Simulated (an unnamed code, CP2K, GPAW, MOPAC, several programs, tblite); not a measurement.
# AlGa3N4 from cheap methods to r2SCAN, part 2 of 2

Aim: run AlGa3N4 through methods of unlike cost and see what each gets.

Several programs; a static lattice, no spin polarisation.

## (6) coarse PBE (low cutoff and mesh, the unnamed code)

input.yaml reads:

```yaml
crystal:
  lattice:
    - [4.4654645603, 0.0, 0.0]
    - [0.0, 4.4654645603, 0.0]
    - [0.0, 0.0, 4.4654645603]
  atoms:
    - { symbol: Al, position: [0.0, 0.0, 0.0] }
    - { symbol: Ga, position: [0.5, 0.5, 0.0] }
    - { symbol: Ga, position: [0.5, 0.0, 0.5] }
    - { symbol: Ga, position: [0.0, 0.5, 0.5] }
    - { symbol: "N", position: [0.7553409089, 0.7553409089, 0.2446590911] }
    - { symbol: "N", position: [0.7553409089, 0.2446590911, 0.7553409089] }
    - { symbol: "N", position: [0.2446590911, 0.7553409089, 0.7553409089] }
    - { symbol: "N", position: [0.2446590911, 0.2446590911, 0.2446590911] }
kpoints:
  mp_grid: { grid: [2, 2, 2] }
  band_path:
    path: [[0.0, 0.0, 0.0], [0.0, 0.5, 0.0], [0.5, 0.5, 0.0], [0.5, 0.5, 0.5]]
    npoints: 1
hamiltonian:
  xc: pbe
scf:
  occupations: { method: fermi_dirac, width: 0.02 }
  n_extra_bands: 6
output:
  forces: true
  stress: true
  eigenvalues: true
basis:
  ecutwfc: 260
```

On the command line:

```console
$ dft run input.yaml --threads 2 --pin off --max-ram 3686MiB --backend cpu --events-out ev --progress --plain --runs-dir out
```

Standard output, shortened:

```text
Warning: basis.ecutwfc = 260 eV is below the records' recommended 420 eV, and the density's cutoff is lower with it unless basis.ecutrho_ratio is high enough to keep the records' density cutoff: compare with a run at a higher cutoff
Warning: RAYON_NUM_THREADS=2 ignored (pool sized by the plan → 2); use --threads N
scf.n_extra_bands = 6 over 31 filled bands (N_el = 62.0): the run solves 37 bands
[...]
Pseudopotentials: kind: paw
Pseudopotential: Al, paw, valence charge 3, recommended cutoff 420 eV (normal), Al.paw
Pseudopotential: Ga, paw, valence charge 13, recommended cutoff 420 eV (normal), Ga.paw
Pseudopotential: N, paw, valence charge 5, recommended cutoff 420 eV (normal), N.paw
Functional definition: PBE
[...]
Crystal: 8 atoms, lattice volume = 89.043 Å³
Basis set: ecut = 260 eV, 847 PW (Γ), exchange–correlation on 48×48×48 points (8 copies of the dense FFT grid, shifted against one another)
Bands: 37, of which v1, the nominal top of the filled ones, is band 31 counted from 1 (30 counted from 0)
[...]
SCF iter   7: F=-13422.011003 eV  HF=-13422.011003 eV  |F-HF|=2.43e-8  |Δ(HF+E_count)|=   4.55e-7  Δρ=1.14e-5  dr2=9.88e-8  ethr=1.61e-10  ⟨swp⟩=8.2  Hψ=664  notcnv=0
[...]
NSCF: frozen V_eff on 4 k-points
SCF converged after 7 iterations
Free energy (F): -13422.011003 eV
[...]
E sigma→0 (E₀):  -13422.011003 eV
Fermi energy:    10.313008 eV
[...]
--- Forces (eV/Å), atoms counted from 1 ---
  atom   1  Al    -0.00000000    -0.00000000     0.00000000
  atom   2  Ga    -0.00000000    -0.00000000    -0.00000000
  atom   3  Ga    -0.00000000     0.00000000     0.00000000
  atom   4  Ga    -0.00000000     0.00000000     0.00000000
  atom   5  N      0.19688036     0.19688036    -0.19688036
  atom   6  N      0.19688036    -0.19688036     0.19688036
  atom   7  N     -0.19688036     0.19688036     0.19688036
  atom   8  N     -0.19688036    -0.19688036    -0.19688036
[...]
--- Stress (GPa, compression-positive) ---
       13.872905       0.000000       0.000000
        0.000000      13.872905       0.000000
       -0.000000       0.000000      13.872905
  P = ⅓ Tr σ = 13.8729 GPa (138.729 kbar)
--- Band table (eV) ---
[...]
```

It took 0.68 s on 2 threads of Arm Neoverse V2, shared host; peak memory 0.27 GiB.

Gap 1.99 eV; pressure 13.9 GPa.

Further single points at scaled volumes (the reference cell, shape and fractional coordinates held; logs not shown):

| volume (Å³/atom) | energy (meV/atom, from the lowest) |
| --- | --- |
| 10.24 | 180.6 |
| 10.69 | 28.3 |
| 11.13 | 56.9 |
| 11.58 | 0.0 |
| 12.02 | 72.3 |
| 12.47 | 87.1 |

No fit is made from these points.

## (7) PBE (plane waves, the unnamed code)

Changes to input.yaml since step 6:

```diff
@@ -15,3 +15,3 @@
 kpoints:
-  mp_grid: { grid: [2, 2, 2] }
+  mp_grid: { grid: [6, 6, 6] }
   band_path:
@@ -22,3 +22,3 @@
 scf:
-  occupations: { method: fermi_dirac, width: 0.02 }
+  occupations: { method: fixed }
   n_extra_bands: 6
@@ -28,3 +28 @@
   eigenvalues: true
-basis:
-  ecutwfc: 260
```

On the command line:

```console
$ dft run input.yaml --threads 2 --pin off --max-ram 3686MiB --backend cpu --events-out ev --progress --plain --runs-dir out
```

Standard output, shortened:

```text
Warning: RAYON_NUM_THREADS=2 ignored (pool sized by the plan → 2); use --threads N
scf.n_extra_bands = 6 over 31 filled bands (N_el = 62.0): the run solves 37 bands
[...]
Pseudopotentials: kind: paw
Pseudopotential: Al, paw, valence charge 3, recommended cutoff 420 eV (normal), Al.paw
Pseudopotential: Ga, paw, valence charge 13, recommended cutoff 420 eV (normal), Ga.paw
Pseudopotential: N, paw, valence charge 5, recommended cutoff 420 eV (normal), N.paw
Functional definition: PBE
[...]
Crystal: 8 atoms, lattice volume = 89.043 Å³
Basis set: ecut = 420 eV, 1743 PW (Γ), exchange–correlation on 60×60×60 points (8 copies of the dense FFT grid, shifted against one another)
Bands: 37, of which v1, the nominal top of the filled ones, is band 31 counted from 1 (30 counted from 0)
Symmetry: 24 space group operations
Space group: P-43m (ITA 215), of the structure as read, at distance tolerance 4.5e-5 Å
[...]
NSCF: frozen V_eff on 4 k-points
SCF converged after 6 iterations
Free energy (F): -13427.870087 eV
[...]
E sigma→0 (E₀):  -13427.870087 eV
Fermi energy:    9.054593 eV
[...]
--- Forces (eV/Å), atoms counted from 1 ---
  atom   1  Al    -0.00000000    -0.00000000     0.00000000
  atom   2  Ga    -0.00000000     0.00000000    -0.00000000
  atom   3  Ga    -0.00000000     0.00000000     0.00000000
  atom   4  Ga    -0.00000000     0.00000000     0.00000000
  atom   5  N      0.04540519     0.04540519    -0.04540519
  atom   6  N      0.04540519    -0.04540519     0.04540519
  atom   7  N     -0.04540519     0.04540519     0.04540519
  atom   8  N     -0.04540519    -0.04540519    -0.04540519
[...]
--- Stress (GPa, compression-positive) ---
        5.827458       0.000000       0.000000
       -0.000000       5.827458      -0.000000
       -0.000000      -0.000000       5.827458
  P = ⅓ Tr σ = 5.8275 GPa (58.275 kbar)
--- Band table (eV; the first three rows and the last of 20) ---
[...]
```

Run time: 4.1 s. Hardware: 2 threads of Arm Neoverse V2, shared host; peak memory 0.32 GiB.

Gap 2.36 eV; pressure 5.8 GPa.

An earlier relaxation at this level, not shown, gives 11.48 Å³ an atom.

Further single points at scaled volumes (its own cell, shape and fractional coordinates held; logs not shown):

| volume (Å³/atom) | energy (meV/atom, from the lowest) |
| --- | --- |
| 10.79 | 25.5 |
| 11.13 | 6.1 |
| 11.48 | 0.0 |
| 11.82 | 5.4 |
| 12.17 | 20.6 |

A third-order Birch-Murnaghan fit gives V₀ = 11.48 Å³ an atom and B₀ = 177 GPa, with shape and fractional coordinates held.

## (8) r2SCAN (plane waves, the unnamed code)

Changes to input.yaml since step 7:

```diff
@@ -20,3 +20,3 @@
 hamiltonian:
-  xc: pbe
+  xc: r2scan
 scf:
```

On the command line:

```console
$ dft run input.yaml --threads 2 --pin off --max-ram 3686MiB --backend cpu --events-out ev --progress --plain --runs-dir out
```

Standard output, shortened:

```text
Warning: RAYON_NUM_THREADS=2 ignored (pool sized by the plan → 2); use --threads N
scf.n_extra_bands = 6 over 31 filled bands (N_el = 62.0): the run solves 37 bands
[...]
Pseudopotentials: kind: paw
Pseudopotential: Al, paw, valence charge 3, recommended cutoff 500 eV (meta_gga), Al.paw
Pseudopotential: Ga, paw, valence charge 13, recommended cutoff 500 eV (meta_gga), Ga.paw
Pseudopotential: N, paw, valence charge 5, recommended cutoff 500 eV (meta_gga), N.paw
Functional definition: r2SCAN
[...]
Crystal: 8 atoms, lattice volume = 89.043 Å³
Basis set: ecut = 500 eV, 2301 PW (Γ), exchange–correlation on 144×144×144 points (64 copies of the dense FFT grid, shifted against one another)
Bands: 37, of which v1, the nominal top of the filled ones, is band 31 counted from 1 (30 counted from 0)
Symmetry: 24 space group operations
Space group: P-43m (ITA 215), of the structure as read, at distance tolerance 4.5e-5 Å
[...]
NSCF: frozen V_eff on 4 k-points
SCF converged after 8 iterations
Free energy (F): -13457.550728 eV
[...]
E sigma→0 (E₀):  -13457.550728 eV
Fermi energy:    8.783821 eV
[...]
--- Forces (eV/Å), atoms counted from 1 ---
  atom   1  Al    -0.00000000     0.00000000     0.00000000
  atom   2  Ga    -0.00000000     0.00000000     0.00000000
  atom   3  Ga    -0.00000000     0.00000000     0.00000000
  atom   4  Ga    -0.00000000     0.00000000    -0.00000000
  atom   5  N      0.00066384     0.00066384    -0.00066384
  atom   6  N      0.00066384    -0.00066384     0.00066384
  atom   7  N     -0.00066384     0.00066384     0.00066384
  atom   8  N     -0.00066384    -0.00066384    -0.00066384
[...]
--- Stress (GPa, compression-positive) ---
       -0.007677       0.000000       0.000000
        0.000000      -0.007677      -0.000000
       -0.000000      -0.000000      -0.007677
  P = ⅓ Tr σ = -0.0077 GPa (-0.077 kbar)
--- Band table (eV; the first three rows and the last of 20) ---
[...]
```

It took 10 s on 2 threads of Arm Neoverse V2, shared host; peak memory 0.51 GiB.

Gap 2.82 eV; pressure 0.0 GPa.

An earlier relaxation at this level, not shown, gives 11.13 Å³ an atom.

Further single points at scaled volumes (its own cell, shape and fractional coordinates held; logs not shown):

| volume (Å³/atom) | energy (meV/atom, from the lowest) |
| --- | --- |
| 10.46 | 27.8 |
| 10.80 | 6.6 |
| 11.13 | 0.0 |
| 11.46 | 6.0 |
| 11.80 | 22.7 |

A third-order Birch-Murnaghan fit gives V₀ = 11.13 Å³ an atom and B₀ = 200 GPa, with shape and fractional coordinates held.

## (9) The ladder

Run the same way but not shown above: PM7, GFN1-xTB (tblite), GLLB-SC.

Gap and time are those of the single point on the reference cell; the volume comes from each method's relaxation, or else from its energy curve; the modulus is at fixed shape. Times are rough (shared host). GLLB-SC's gap includes its derivative discontinuity.

| method | kind | gap (eV) | volume (Å³/atom) | B₀ (GPa) | atoms computed | CPU time |
| --- | --- | --- | --- | --- | --- | --- |
| PM6 | semi-empirical | 5.97 | – | – | 64 | – |
| PM7 | semi-empirical | 7.40 | 12.04 | 415 | 64 | – |
| GFN1-xTB (tblite) | tight binding | 1.27 | – | – | 64 | – |
| GFN2-xTB (tblite) | tight binding | 2.21 | 10.68 | 144 | 64 | – |
| PBE/DZVP | small basis | 2.38 | 11.58 | 171 | 8 | – |
| PBE/SZV | small basis | 2.50 | 11.99 | 161 | 8 | – |
| coarse PBE | low cutoff and mesh | 1.99 | – | – | 8 | 1.2 s |
| GLLB-SC | model potential | 3.48 | – | – | 8 | – |
| PBE | plane waves | 2.36 | 11.48 | 177 | 8 | 7.9 s |
| r2SCAN | plane waves | 2.82 | 11.13 | 200 | 8 | 20 s |

## (10) Outcome

What follows sums up all 2 parts.

```
                                               quantity                                                        value
                                                 r2SCAN                       gap 2.82 eV, 11.13 Å³/atom, B₀ 200 GPa
         gap: nearest and farthest of the other methods                           PBE/SZV (-0.32 eV), PM7 (+4.58 eV)
      volume: nearest and farthest of the other methods  GFN2-xTB (tblite), PBE/DZVP (about 4.0 % off); PM7 (+8.1 %)
bulk modulus: nearest and farthest of the other methods                               PBE/DZVP (-14 %), PM7 (+107 %)
```

What this shows: Among the 8 methods compared for the gap (full PBE left aside), PBE/SZV is nearest to r2SCAN and PM7 farthest. For the volume (full PBE left aside), GFN2-xTB (tblite), PBE/DZVP tie for nearest to r2SCAN; PM7 is farthest. Among the 4 methods compared for the bulk modulus (full PBE left aside), PBE/DZVP is nearest to r2SCAN and PM7 farthest. A minimal basis or a coarse cutoff and mesh shifts results by its own error, so closeness to r2SCAN can be chance. Cluster runs see only the k-points that fold onto the zone centre, so their gaps can miss the band edges. GLLB-SC is compared with its derivative discontinuity added. No volume is given for PM6, GFN1-xTB (tblite), coarse PBE, which can hide a larger miss. r2SCAN is a yardstick, not the truth: it usually gives gaps below the measured ones.
